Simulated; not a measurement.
**TePb2S under changes of volume**

One of the cells (31.788 Å³/atom); the others are scaled copies at fixed shape and fractional positions:

```
Pb Te S
1.0
     4.47449    0.00000    0.00000
     0.00000    4.47449    0.00000
     0.00000    0.00000    6.35085
Pb Te S
2 1 1
Direct
  0.50000 0.50000 0.50000
  0.00000 0.00000 0.00000
  0.50000 0.50000 0.00000
  0.00000 0.00000 0.50000
```

The cell comes from a database or a generator and needn't be the stable form of this composition.

| Property | Result |
| --- | --- |
| Program | unnamed code |
| Functional | LDA |
| Potentials or basis | built-in PAW |
| Cutoff | 420 eV (not typed: the program's choice for these potentials) |
| k mesh | 6 × 6 × 4 |
| Occupations | fermi-dirac, width 0.05 eV |
| Spin | no spin polarisation |

```tsv
volume (Å³/atom)	energy over the lowest point (meV/atom)	pressure (GPa)
29.880	0.00	-1.6
30.516	8.20	-2.5
31.152	19.84	-3.3
31.788	34.53	-4.1
32.424	51.95	-4.7
33.059	71.82	-5.3
33.695	?	?
```

Q: What does the run at 33.695 Å³/atom give?

A: Energy over the lowest point 93.88 meV/atom; pressure -5.8 GPa.

Worked out: A Birch-Murnaghan fit of order 3 (a polynomial in V^(-2/3)) to the other rows has no minimum within the range. It gives 93.91 meV/atom at 33.695 Å³/atom, against the run's 93.88, and -dE/dV = -5.8 GPa, against -5.8.

Energies are extrapolated to zero smearing.

Caveats: the PAW data sets come from PBE, with cores solved anew for the run's functional, which leaves a small shift of forces and pressure.

Run times: 7 timed runs behind this (LDA single point; inputs of 4 atoms) needed 2.5 to 3.8 s of wall time each (median 3.2 s), on 2 threads of AMD EPYC 7R43 (Zen 3). Launch command: `dft run input.yaml --threads 2 --pin off --max-ram 5632MiB --backend cpu --events-out ev --progress --plain --runs-dir out`. The hosts were shared, and the program was a development build.
